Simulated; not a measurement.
# Ga2O3: symmetry broken, then relaxed, part 2 of 4

This session takes Ga2O3 and sets out to relax the cell and break the symmetry and see whether a relaxation comes back.

DFT PBE, scalar-relativistic, plane waves, PAW. Earlier steps stand in the parts before.

## (3) The relaxation

File input.yaml:

```yaml
crystal:
  lattice:
    - [1.410195, -4.697196, 0.0]
    - [1.410195, 4.697196, 0.0]
    - [0.0, 0.0, 7.284028]
  atoms:
    - { symbol: Ga, position: [0.248024, 0.751976, 0.75] }
    - { symbol: Ga, position: [0.751976, 0.248024, 0.25] }
    - { symbol: Ga, position: [0.0, 0.0, 0.0] }
    - { symbol: Ga, position: [0.0, 0.0, 0.5] }
    - { symbol: O, position: [0.363125, 0.636875, 0.425233] }
    - { symbol: O, position: [0.636875, 0.363125, 0.574767] }
    - { symbol: O, position: [0.636875, 0.363125, 0.925233] }
    - { symbol: O, position: [0.363125, 0.636875, 0.074767] }
    - { symbol: O, position: [0.107034, 0.892966, 0.25] }
    - { symbol: O, position: [0.892966, 0.107034, 0.75] }
basis:
  ecutwfc: 420
kpoints:
  mp_grid: { grid: [10, 10, 4] }
hamiltonian:
  xc: pbe
scf:
  occupations: { method: gaussian, width: 0.02 }
output:
  forces: true
  stress: true
  eigenvalues: true
  write_density: true
  write_potential: true
  elf: true
  volumetric_format: npy
relax:
  adjacent_minimum: "off"
  f_tol: 0.005
  max_steps: 80
  cell: { stress_tol: 0.05 }
```

On the command line:

```bash
> dft run input.yaml --threads 2 --pin off --max-ram 5120MiB --backend cpu --events-out ev --progress --plain --runs-dir out
```

The program printed:

```text
Warning: RAYON_NUM_THREADS=2 ignored (pool sized by the plan → 2); use --threads N
Engine: dft, aarch64-unknown-linux-gnu
Pseudopotentials: kind: paw
Pseudopotential: Ga, paw, valence charge 13, recommended cutoff 420 eV (normal), Ga.paw
Pseudopotential: O, paw, valence charge 6, recommended cutoff 420 eV (normal), O.paw
Functional definition: PBE
  parameter kappa = 0.804
  parameter beta = 0.06672455060314922
  exchange = pbe_x(kappa = kappa, mu = beta*pi^2/3)
  correlation = pbe_c(beta = beta)
Crystal: 10 atoms, lattice volume = 96.498 Å³
Basis set: ecut = 420 eV, 1887 PW (Γ), exchange–correlation on 72×72×100 points (8 copies of the dense FFT grid, shifted against one another)
Bands: 54, of which v1, the nominal top of the filled ones, is band 44 counted from 1 (43 counted from 0)
Symmetry: 8 space group operations
Space group: Cmcm (ITA 63), of the structure as read, at distance tolerance 4.6e-5 Å
k-points: 93 of 400
Non-local potential: Ga, projectors of the file, l = 0: 2, l = 1: 2, l = 2: 3, l = 3: 1
Non-local potential: O, projectors of the file, l = 0: 2, l = 1: 2, l = 2: 1
PAW form: soft (Blöchl's): semilocal exchange-correlation on the pseudo side does not see the compensation charge
PAW one-centre angular grid: Ga, 590 points (default); XC on 64 Gauss nodes
PAW one-centre angular grid: O, 110 points (default); XC on 64 Gauss nodes
Initial density: superposition of atomic densities (neutral atoms: chi_scale 0, normalization atom), corrected by the library's trained network
Initial wavefunctions: pseudopotential atomic-orbital guess
Functional: x = pbe(κ = 0.804, μ = 0.2195149727645171), c = pbe(β = 0.06672455060314922)
SCF iter   1: F=—  HF=-18537.276300 eV  |F-HF|=—  |Δ(HF+E_count)|=         —  Δρ=2.28e-3  dr2=2.75e-3  ethr=1.77e-3  ⟨swp⟩=6.3  Hψ=18084  notcnv=0  defer=9
preconditioner: auto → Resta (q_TF=auto, 2.687 Å⁻¹)  ε∞=5.1  [insulator: Δε(μ)=1.214 eV  Ē_g=17.501 eV  σ=0.020 eV  W_gap=1.00  n_scr=30 (ndim 8)  ℏωp=35.5 eV  f_vac=0.001  D(μ)=0.00/eV (n_scr^D=0)  ε∞_Penn≈5.1]
SCF iter   2: F=—  HF=-18537.276481 eV  |F-HF|=—  |Δ(HF+E_count)|=   1.81e-4  Δρ=1.24e-3  dr2=7.70e-4  ethr=3.13e-6  ⟨swp⟩=2.0  Hψ=9666  notcnv=0  defer=321
SCF iter   3: F=—  HF=-18537.276867 eV  |F-HF|=—  |Δ(HF+E_count)|=   3.86e-4  Δρ=2.17e-4  dr2=5.42e-5  ethr=8.75e-7  ⟨swp⟩=3.0  Hψ=8632  notcnv=0  defer=321
SCF iter   4: F=—  HF=-18537.276958 eV  |F-HF|=—  |Δ(HF+E_count)|=   9.16e-5  Δρ=9.22e-5  dr2=5.94e-6  ethr=6.15e-8  ⟨swp⟩=2.0  Hψ=8042  notcnv=0  defer=321
SCF iter   5: F=—  HF=-18537.276958 eV  |F-HF|=—  |Δ(HF+E_count)|=   6.14e-7  Δρ=2.65e-5  dr2=6.37e-7  ethr=6.76e-9  ⟨swp⟩=2.1  Hψ=8192  notcnv=0  defer=321
SCF iter   6: F=-18537.276958 eV  HF=-18537.276958 eV  |F-HF|=4.04e-8  |Δ(HF+E_count)|=   1.30e-7  Δρ=8.26e-6  dr2=5.63e-8  ethr=1.14e-10  ⟨swp⟩=12.8  Hψ=37052  notcnv=0
SCF 1 converged in 6 iterations: F = -18537.276958 eV  dr2 = 5.63e-8
relax step   1: F+E_penalty+E_count = -18537.27695768 eV  Δ(F+E_penalty+E_count) = +0.000e0 eV  max|allowed force component| = 4.472e-2 eV/Å  Δτ_max = 0.0000 Å  P = -0.246 GPa  Ω = 96.498 Å³  (6 SCF iters, dr2 threshold 1.00e-7 eV, accepted)
Crystal: 10 atoms, lattice volume = 96.474 Å³
Initial density: handed on by an earlier stage of this run
Initial wavefunctions: those handed on with the density
iter 1 solved again at ethr=3.98e-8 eV; its pass at ethr=3.10e-3 eV (dr2=3.50e-5 eV) is discarded
SCF iter   1: F=—  HF=-18537.277364 eV  |F-HF|=—  |Δ(HF+E_count)|=         —  Δρ=3.12e-4  dr2=3.46e-5  ethr=3.98e-8  ⟨swp⟩=2.4  Hψ=19134  notcnv=0
preconditioner: auto → Resta (q_TF=auto, 2.687 Å⁻¹)  ε∞=5.1  [insulator: Δε(μ)=1.212 eV  Ē_g=17.518 eV  σ=0.020 eV  W_gap=1.00  n_scr=30 (ndim 8)  ℏωp=35.5 eV  f_vac=0.001  D(μ)=0.00/eV (n_scr^D=0)  ε∞_Penn≈5.1]
SCF iter   2: F=—  HF=-18537.277459 eV  |F-HF|=—  |Δ(HF+E_count)|=   9.52e-5  Δρ=1.51e-4  dr2=8.21e-6  ethr=3.94e-8  ⟨swp⟩=2.0  Hψ=8830  notcnv=0
iter 3 did not close the SCF: its close was put off for the readings that it lacked (scf_convergence_deferred on its scf_iter line)
SCF iter   3: F=-18537.277458 eV  HF=-18537.277458 eV  |F-HF|=8.29e-8  |Δ(HF+E_count)|=   9.83e-7  Δρ=1.89e-5  dr2=2.76e-7  ethr=9.33e-9  ⟨swp⟩=2.1  Hψ=8330  notcnv=0
iter 4 did not close the SCF: its close was put off for the readings that it lacked (scf_convergence_deferred on its scf_iter line)
SCF iter   4: F=-18537.277458 eV  HF=-18537.277458 eV  |F-HF|=1.08e-7  |Δ(HF+E_count)|=   4.16e-8  Δρ=8.41e-6  dr2=4.56e-8  ethr=3.14e-10  ⟨swp⟩=2.0  Hψ=8363  notcnv=0
iter 5 did not close the SCF: its close was put off for the readings that it lacked (scf_convergence_deferred on its scf_iter line)
SCF iter   5: F=-18537.277458 eV  HF=-18537.277458 eV  |F-HF|=1.54e-9  |Δ(HF+E_count)|=   4.27e-8  Δρ=2.70e-6  dr2=5.46e-9  ethr=5.18e-11  ⟨swp⟩=2.0  Hψ=8667  notcnv=0
SCF iter   6: F=-18537.277458 eV  HF=-18537.277458 eV  |F-HF|=2.15e-10  |Δ(HF+E_count)|=  3.42e-10  Δρ=6.03e-7  dr2=3.59e-10  ethr=6.21e-12  ⟨swp⟩=5.3  Hψ=29057  notcnv=0
SCF 2 converged in 6 iterations: F = -18537.277458 eV  dr2 = 3.59e-10
relax step   2: F+E_penalty+E_count = -18537.27745808 eV  Δ(F+E_penalty+E_count) = -5.004e-4 eV  max|allowed force component| = 3.889e-2 eV/Å  Δτ_max = 0.0009 Å  P = -0.125 GPa  Ω = 96.474 Å³  energy of the carried Pulay correction = +1.318e-4 eV  (6 SCF iters, dr2 threshold 7.43e-7 eV, accepted)
Crystal: 10 atoms, lattice volume = 96.594 Å³
Basis set: ecut = 420 eV, 1895 PW (Γ), exchange–correlation on 72×72×100 points (8 copies of the dense FFT grid, shifted against one another)
iter 1 solved again at ethr=1.17e-6 eV; its pass at ethr=3.10e-3 eV (dr2=1.03e-3 eV) is discarded
SCF iter   1: F=—  HF=-18537.277652 eV  |F-HF|=—  |Δ(HF+E_count)|=         —  Δρ=1.88e-3  dr2=1.06e-3  ethr=1.17e-6  ⟨swp⟩=2.2  Hψ=20516  notcnv=0
preconditioner: auto → Resta (q_TF=auto, 2.686 Å⁻¹)  ε∞=5.1  [insulator: Δε(μ)=1.233 eV  Ē_g=17.514 eV  σ=0.020 eV  W_gap=1.00  n_scr=30 (ndim 8)  ℏωp=35.4 eV  f_vac=0.001  D(μ)=0.00/eV (n_scr^D=0)  ε∞_Penn≈5.1]
SCF iter   2: F=—  HF=-18537.277459 eV  |F-HF|=—  |Δ(HF+E_count)|=   1.93e-4  Δρ=9.38e-4  dr2=2.73e-4  ethr=1.17e-6  ⟨swp⟩=1.6  Hψ=5128  notcnv=0
SCF iter   3: F=—  HF=-18537.277428 eV  |F-HF|=—  |Δ(HF+E_count)|=   3.04e-5  Δρ=9.67e-5  dr2=7.96e-6  ethr=3.10e-7  ⟨swp⟩=2.3  Hψ=9496  notcnv=0
SCF iter   4: F=—  HF=-18537.277511 eV  |F-HF|=—  |Δ(HF+E_count)|=   8.29e-5  Δρ=4.78e-5  dr2=1.42e-6  ethr=9.05e-9  ⟨swp⟩=2.0  Hψ=8711  notcnv=0
iter 5 did not close the SCF: its close was put off for the readings that it lacked (scf_convergence_deferred on its scf_iter line)
SCF iter   5: F=-18537.277510 eV  HF=-18537.277510 eV  |F-HF|=6.29e-8  |Δ(HF+E_count)|=   1.34e-6  Δρ=1.32e-5  dr2=1.51e-7  ethr=1.61e-9  ⟨swp⟩=2.0  Hψ=8708  notcnv=0
SCF iter   6: F=-18537.277510 eV  HF=-18537.277510 eV  |F-HF|=6.75e-9  |Δ(HF+E_count)|=   6.41e-9  Δρ=3.92e-6  dr2=1.55e-8  ethr=1.71e-10  ⟨swp⟩=5.7  Hψ=30752  notcnv=0
SCF 3 converged in 6 iterations: F = -18537.277510 eV  dr2 = 1.55e-8
relax step   3: F+E_penalty+E_count = -18537.27751004 eV  Δ(F+E_penalty+E_count) = -5.196e-5 eV  max|allowed force component| = 1.225e-2 eV/Å  Δτ_max = 0.0078 Å  P = -0.013 GPa  Ω = 96.594 Å³  energy of the carried Pulay correction = -5.116e-4 eV  (6 SCF iters, dr2 threshold 2.72e-7 eV, accepted)
[... 11 lines left out ...]
relax step   4: F+E_penalty+E_count = -18537.27759642 eV  Δ(F+E_penalty+E_count) = -8.638e-5 eV  max|allowed force component| = 5.062e-3 eV/Å  Δτ_max = 0.0015 Å  P = +0.008 GPa  Ω = 96.579 Å³  energy of the carried Pulay correction = -4.336e-4 eV  (6 SCF iters, dr2 threshold 9.37e-9 eV, accepted)
[... 11 lines left out ...]
relax step   5: F+E_penalty+E_count = -18537.27759848 eV  Δ(F+E_penalty+E_count) = -2.066e-6 eV  max|allowed force component| = 1.285e-3 eV/Å  Δτ_max = 0.0004 Å  P = +0.004 GPa  Ω = 96.581 Å³  energy of the carried Pulay correction = -4.398e-4 eV  (6 SCF iters, accepted)
[... 16 lines left out ...]
relax step   6: F+E_penalty+E_count = -18537.27808769 eV  Δ(F+E_penalty+E_count) = -4.892e-4 eV  max|allowed force component| = 1.351e-3 eV/Å  Δτ_max = 0.0000 Å  P = +0.013 GPa  Ω = 96.581 Å³  stress off target by 9.21e-2 GPa  SCF on the basis re-selected at this cell (its energy is not comparable with the rows above)  (9 SCF iters)
[... 12 lines left out ...]
relax step   7: F+E_penalty+E_count = -18537.27786779 eV  Δ(F+E_penalty+E_count) = +2.199e-4 eV  max|allowed force component| = 1.016e-3 eV/Å  Δτ_max = 0.0007 Å  P = -0.015 GPa  Ω = 96.621 Å³  energy of the carried Pulay correction = -2.418e-4 eV  (6 SCF iters, dr2 threshold 2.12e-8 eV, accepted)
iter 1 solved again at ethr=3.33e-8 eV; its pass at ethr=3.10e-3 eV (dr2=2.93e-5 eV) is discarded
SCF iter   1: F=—  HF=-18537.278000 eV  |F-HF|=—  |Δ(HF+E_count)|=         —  Δρ=4.39e-5  dr2=4.43e-8  ethr=3.33e-8  ⟨swp⟩=3.3  Hψ=32876  notcnv=0
SCF iter   2: F=—  HF=-18537.278093 eV  |F-HF|=—  |Δ(HF+E_count)|=   9.26e-5  Δρ=2.23e-5  dr2=1.15e-8  ethr=5.04e-11  ⟨swp⟩=2.7  Hψ=9267  notcnv=0
SCF iter   3: F=—  HF=-18537.278096 eV  |F-HF|=—  |Δ(HF+E_count)|=   3.42e-6  Δρ=1.59e-6  dr2=3.09e-10  ethr=1.30e-11  ⟨swp⟩=2.6  Hψ=8532  notcnv=0
iter 4 did not close the SCF: its close was put off for the readings that it lacked (scf_convergence_deferred on its scf_iter line)
SCF iter   4: F=-18537.278096 eV  HF=-18537.278096 eV  |F-HF|=4.37e-11  |Δ(HF+E_count)|=   1.25e-8  Δρ=3.92e-7  dr2=6.23e-11  ethr=1.00e-12  ⟨swp⟩=2.1  Hψ=7242  notcnv=0
iter 5 did not close the SCF: its close was put off for the readings that it lacked (scf_convergence_deferred on its scf_iter line)
SCF iter   5: F=-18537.278096 eV  HF=-18537.278096 eV  |F-HF|=2.55e-11  |Δ(HF+E_count)|=  5.46e-11  Δρ=1.99e-7  dr2=1.65e-11  ethr=1.00e-12  ⟨swp⟩=1.0  Hψ=5022  notcnv=0
iter 6 did not close the SCF: its close was put off for the readings that it lacked (scf_convergence_deferred on its scf_iter line)
SCF iter   6: F=-18537.278096 eV  HF=-18537.278096 eV  |F-HF|=3.64e-12  |Δ(HF+E_count)|=  2.91e-11  Δρ=4.32e-8  dr2=1.74e-12  ethr=1.00e-12  ⟨swp⟩=1.0  Hψ=5022  notcnv=0
iter 7 did not close the SCF: its close was put off for the readings that it lacked (scf_convergence_deferred on its scf_iter line)
SCF iter   7: F=-18537.278096 eV  HF=-18537.278096 eV  |F-HF|=7.28e-12  |Δ(HF+E_count)|=  7.28e-12  Δρ=1.44e-8  dr2=6.33e-14  ethr=1.00e-12  ⟨swp⟩=1.0  Hψ=5022  notcnv=0
SCF iter   8: F=-18537.278096 eV  HF=-18537.278096 eV  |F-HF|=3.64e-12  |Δ(HF+E_count)|=    0.00e0  Δρ=6.86e-9  dr2=1.85e-14  ethr=1.00e-12  ⟨swp⟩=3.0  Hψ=18134  notcnv=0
SCF 8 converged in 8 iterations: F = -18537.278096 eV  dr2 = 1.85e-14
relax step   8: F+E_penalty+E_count = -18537.27809644 eV  Δ(F+E_penalty+E_count) = -2.287e-4 eV  max|allowed force component| = 1.022e-3 eV/Å  Δτ_max = 0.0000 Å  P = -0.013 GPa  Ω = 96.621 Å³  stress off target by 2.16e-2 GPa  SCF on the basis re-selected at this cell (its energy is not comparable with the rows above)  (8 SCF iters)
basis re-selected at this cell: Δ(F+E_penalty+E_count) = -2.287e-4 eV, ΔP = +0.001 GPa vs the last step (what re-selecting the basis moved, of the pressure what is left beyond the Pulay correction that the steps carried, after the strain that the cell walked since its last selection, with what the two solves' SCF thresholds leave and, on support functions, any second-order correction that the steps lacked; it is no measure of the basis error at this ecutwfc). This SCF's stress stands 2.16e-2 GPa from its target on what of the cell is left free (relax.cell.stress_tol is 5.00e-2 GPa) and its largest allowed force component is 1.02e-3 eV/Å (relax.f_tol is 5.00e-3 eV/Å): within both
SCF converged after 8 iterations
Free energy (F): -18537.278096 eV
Harris-Foulkes:  -18537.278096 eV  (|F-HF|=3.64e-12)
Internal energy: -18537.278096 eV  (E = F + TS)
E sigma→0 (E₀):  -18537.278096 eV
Fermi energy:    10.541282 eV
--- Per-component energies (eV) ---
  E_band       = 12.825611
  E_kinetic    = 1516.494854
  E_local      = -8230.260031  (includes V_loc(G=0)·N_el)
  E_nonlocal   = 2022.821176
  E_hartree    = 3712.109875
  E_xc         = -710.842112
  E_vxc        = -788.503278  (∫ρ·V_xc dr)
  E_paw        = -8946.415412  (= ΣΔE_a)
  E_vpaw       = -1931.960968  (= ΣTr[D̂ρ^β])
  E_aug_tail   = 0.014106  (compensation charges beyond the density's cutoff)
  E_ewald      = -7901.200552
  E_smearing   = -0.000000  (= −TS)
  E_closure    = 0.000000  (closes the sum)
  Σ components = -18537.278096   (vs F -18537.278096, Δ=0.00e0)
--- Forces (eV/Å), atoms counted from 1 ---
  atom   1  Ga     0.00000000    -0.00013302     0.00000000
  atom   2  Ga    -0.00000000     0.00013302    -0.00000000
  atom   3  Ga     0.00000000    -0.00000000     0.00000000
  atom   4  Ga     0.00000000     0.00000000     0.00000000
  atom   5  O     -0.00000000    -0.00016080    -0.00061899
  atom   6  O      0.00000000     0.00016080     0.00061899
  atom   7  O      0.00000000     0.00016080    -0.00061899
  atom   8  O     -0.00000000    -0.00016080     0.00061899
  atom   9  O      0.00000000    -0.00102204     0.00000000
  atom  10  O     -0.00000000     0.00102204    -0.00000000
  max |Σ_I F_I| component: 6.51e-19 eV/Å
--- Stress (GPa, compression-positive) ---
       -0.006242      -0.000000      -0.000000
       -0.000000      -0.021619      -0.000000
       -0.000000      -0.000000      -0.012022
  P = ⅓ Tr σ = -0.0133 GPa (-0.133 kbar)
--- Band table (eV; the first three rows and the last of 93) ---
  k-point 0: bands = ["-9.4783", "-8.3276", "-8.2445", "-7.5909", "-7.4737", "-7.0071", "-3.9500", "-3.8939", "-3.8369", "-3.7673", "-3.7623", "-3.7530", "-3.7260", "-3.6844", "-3.6393", "-3.5725", "-3.4884", "-3.4625", "-3.3667", "-3.3426", "-3.2938", "-3.2707", "-3.1736", "-3.1627", "-3.1602", "-2.7154", "2.4357", "3.8527", "4.1305", "4.9276", "6.0208", "6.1428", "6.5694", "7.9567", "8.0152", "8.2098", "8.3274", "8.3700", "8.4930", "8.9891", "9.0516", "9.0895", "9.3773", "9.9014", "11.1569", "14.0582", "15.7472", "17.1904", "17.6443", "18.3600", "19.5750", "19.6702", "19.8765", "20.2672"]
  k-point 1: bands = ["-9.3869", "-8.7341", "-7.9071", "-7.6183", "-7.4054", "-7.0632", "-3.9452", "-3.9100", "-3.8054", "-3.7612", "-3.7574", "-3.7549", "-3.7197", "-3.6906", "-3.6748", "-3.6380", "-3.4489", "-3.4319", "-3.3628", "-3.3457", "-3.2815", "-3.2514", "-3.1721", "-3.1643", "-3.1210", "-2.7846", "2.4801", "3.1860", "4.8440", "5.0340", "5.4916", "6.6604", "7.1970", "7.3984", "8.0025", "8.0625", "8.2985", "8.3972", "8.7120", "8.9690", "9.0397", "9.0775", "9.1010", "9.3575", "11.8952", "13.8180", "15.7958", "17.1090", "17.6124", "18.5636", "19.4464", "19.6013", "19.9171", "20.2308"]
  k-point 2: bands = ["-9.1252", "-9.1252", "-7.7057", "-7.7057", "-7.2229", "-7.2229", "-3.9313", "-3.9313", "-3.7584", "-3.7584", "-3.7442", "-3.7442", "-3.7127", "-3.7127", "-3.7052", "-3.7052", "-3.4213", "-3.4213", "-3.3539", "-3.3539", "-3.2563", "-3.2563", "-3.1683", "-3.1683", "-2.9589", "-2.9589", "2.6932", "2.6932", "4.9907", "4.9907", "6.2132", "6.2132", "7.5507", "7.5507", "8.1103", "8.1103", "8.2387", "8.2387", "8.5173", "8.5173", "9.0623", "9.0623", "9.0909", "9.0909", "12.9934", "12.9934", "16.3147", "16.3147", "18.3151", "18.3151", "19.4388", "19.4388", "20.0549", "20.0549"]
  k-point 92: bands = ["-8.5336", "-8.5336", "-8.2763", "-8.2763", "-7.3912", "-7.3912", "-3.9292", "-3.9292", "-3.7696", "-3.7696", "-3.7593", "-3.7593", "-3.7110", "-3.7110", "-3.6981", "-3.6981", "-3.4221", "-3.4221", "-3.3528", "-3.3528", "-3.2751", "-3.2751", "-3.1699", "-3.1699", "-2.9243", "-2.9243", "3.0862", "3.0862", "4.8344", "4.8344", "6.1638", "6.1638", "7.4469", "7.4469", "7.7496", "7.7496", "8.2317", "8.2317", "8.9098", "8.9098", "9.1606", "9.1606", "9.2814", "9.2814", "14.1145", "14.1145", "15.4142", "15.4142", "16.7090", "16.7090", "20.6754", "20.6754", "21.3054", "21.3054"]
--- Relaxed structure (6 steps of the walk, 6 accepted, 2 SCFs on fresh bases) ---
  F+E_penalty+E_count = -18537.27809644 eV   max|allowed force component| = 1.022e-3 eV/Å   (the final SCF, on the basis selected at the relaxed cell)
  cell:  # Å, volume = 96.6205 Å³
    - [1.4075619356385705, -4.692541878937809, -8.198736559992004e-19]
    - [1.4075619356385705, 4.692541878937809, 8.19873655999199e-19]
    - [-3.588934813092019e-33, 1.271393117672871e-18, 7.314148613187768]
  atoms:
    - { symbol: Ga, position: [0.2473387135666541, 0.752661286433346, 0.7500000000000001] }
    - { symbol: Ga, position: [0.752661286433346, 0.2473387135666541, 0.25000000000000006] }
    - { symbol: Ga, position: [3.4622852840891884e-21, -3.4622852840891764e-21, -1.2279837368836875e-20] }
    - { symbol: Ga, position: [3.4622852840891944e-21, -3.462285284089158e-21, 0.5000000000000001] }
    - { symbol: O, position: [0.36366677008368403, 0.636333229916316, 0.42462938132142486] }
    - { symbol: O, position: [0.636333229916316, 0.36366677008368403, 0.5753706186785753] }
    - { symbol: O, position: [0.636333229916316, 0.36366677008368403, 0.9246293813214249] }
    - { symbol: O, position: [0.36366677008368403, 0.636333229916316, 0.07537061867857518] }
    - { symbol: O, position: [0.10796869469610021, 0.8920313053039, 0.25000000000000006] }
    - { symbol: O, position: [0.8920313053039, 0.10796869469610021, 0.7500000000000001] }
```

It took 1.7 min on 2 threads of Arm Neoverse V2, shared host; peak memory 0.66 GiB.

The steps of the relaxation:

| step | energy from step 1 (eV/cell) | largest force component (eV/Å) | pressure (GPa) | volume (Å³) |
| --- | --- | --- | --- | --- |
| 1 | 0.0000 | 0.0447 | -0.25 | 96.50 |
| 2 | -0.0005 | 0.0389 | -0.13 | 96.47 |
| 3 | -0.0006 | 0.0122 | -0.01 | 96.59 |
| 4 | -0.0006 | 0.0051 | 0.01 | 96.58 |
| 5 | -0.0006 | 0.0013 | 0.00 | 96.58 |
| 6 | -0.0011 | 0.0014 | 0.01 | 96.58 |
| 7 | -0.0009 | 0.0010 | -0.01 | 96.62 |
| 8 | -0.0011 | 0.0010 | -0.01 | 96.62 |

Step 1 is the start. Steps 6, 8 each repeat the geometry before them on a plane-wave basis chosen anew, so the energy can jump there without any move.

Lengths and angles in the start's conventional setting:

|  | before | after | change |
| --- | --- | --- | --- |
| a (Å) | 2.820 | 2.815 | -0.2 % |
| b (Å) | 9.394 | 9.385 | -0.1 % |
| c (Å) | 7.284 | 7.314 | +0.4 % |
| volume (Å³/atom) | 9.65 | 9.66 | +0.1 % |
| shortest distance (Å) | 1.960 | 1.956 | -0.2 % |
| space group (0.01 Å) | Cmcm | Cmcm | same |

The run keeps the 8 symmetry operations of the start, so it could not have lowered the symmetry.

Axes a, b and c in the maps are those of this run's conventional cell (a, b, c = 2.815, 9.385, 7.314 Å).

Density in a lattice plane of the grid's cell (edges 9.39 and 7.31 Å, at 0.000 of the third edge), which holds Ga and O.

Values in e/Å³, 10 rows by 12 columns:
```
 1.01  0.38  0.14  0.21  5.15  2.68  0.15  0.10  0.16  0.18  0.16  0.25
 0.26  4.08  1.45  0.19  0.45  0.27  0.05  0.09  0.42 14.52  0.47  0.08
 0.25  4.07  1.45  0.19  0.45  0.27  0.05  0.09  0.42 14.68  0.47  0.08
 1.00  0.39  0.13  0.23  5.14  2.68  0.15  0.10  0.16  0.18  0.16  0.25
52.36  0.59  0.08  0.14  1.83  1.01  0.21  1.01  1.83  0.14  0.08  0.59
 1.00  0.25  0.16  0.18  0.16  0.10  0.15  2.68  5.14  0.23  0.13  0.39
 0.25  0.08  0.47 14.68  0.42  0.09  0.05  0.27  0.45  0.19  1.45  4.07
 0.26  0.08  0.47 14.52  0.42  0.09  0.05  0.27  0.45  0.19  1.45  4.08
 1.01  0.25  0.16  0.18  0.16  0.10  0.15  2.68  5.15  0.21  0.14  0.38
53.19  0.59  0.08  0.12  1.82  1.01  0.21  1.01  1.82  0.12  0.08  0.59
```
Columns run along the first of these edges and rows up along the second, over one cell in 12 and 10 even steps from the bottom left corner. Atoms in the plane (fractional): Ga at (0.75, 0.75), Ga at (0.25, 0.25), Ga at (0.00, 0.00), Ga at (0.00, 0.50), O at (0.64, 0.42), O at (0.36, 0.58), O at (0.36, 0.92), O at (0.64, 0.08), O at (0.89, 0.25), O at (0.11, 0.75).

ELF in the same plane.

Values, 10 rows by 12 columns:
```
0.16 0.24 0.13 0.28 0.68 0.81 0.15 0.07 0.13 0.09 0.10 0.13
0.39 0.77 0.76 0.10 0.45 0.39 0.02 0.04 0.17 0.02 0.16 0.06
0.38 0.77 0.76 0.10 0.45 0.39 0.02 0.04 0.17 0.03 0.16 0.06
0.14 0.24 0.13 0.29 0.67 0.81 0.15 0.07 0.12 0.10 0.10 0.13
0.33 0.17 0.04 0.19 0.87 0.74 0.12 0.74 0.87 0.19 0.04 0.17
0.14 0.13 0.10 0.10 0.12 0.07 0.15 0.81 0.67 0.29 0.13 0.24
0.38 0.06 0.16 0.03 0.17 0.04 0.02 0.39 0.45 0.10 0.76 0.77
0.39 0.06 0.16 0.02 0.17 0.04 0.02 0.39 0.45 0.10 0.76 0.77
0.16 0.13 0.10 0.09 0.13 0.07 0.15 0.81 0.68 0.28 0.13 0.24
0.43 0.16 0.04 0.18 0.87 0.74 0.12 0.74 0.87 0.18 0.04 0.16
```
Columns run along the first of these edges and rows up along the second, over one cell in 12 and 10 even steps from the bottom left corner. Atoms in the plane (fractional): Ga at (0.75, 0.75), Ga at (0.25, 0.25), Ga at (0.00, 0.00), Ga at (0.00, 0.50), O at (0.64, 0.42), O at (0.36, 0.58), O at (0.36, 0.92), O at (0.64, 0.08), O at (0.89, 0.25), O at (0.11, 0.75).

Both are smooth fields of the valence electrons: close to the nuclei they are not physical.

Maxima of ELF outside the ion cores: 0.87 in the shell around O, 0.6 Å from O.

[end of part 2 of 4]
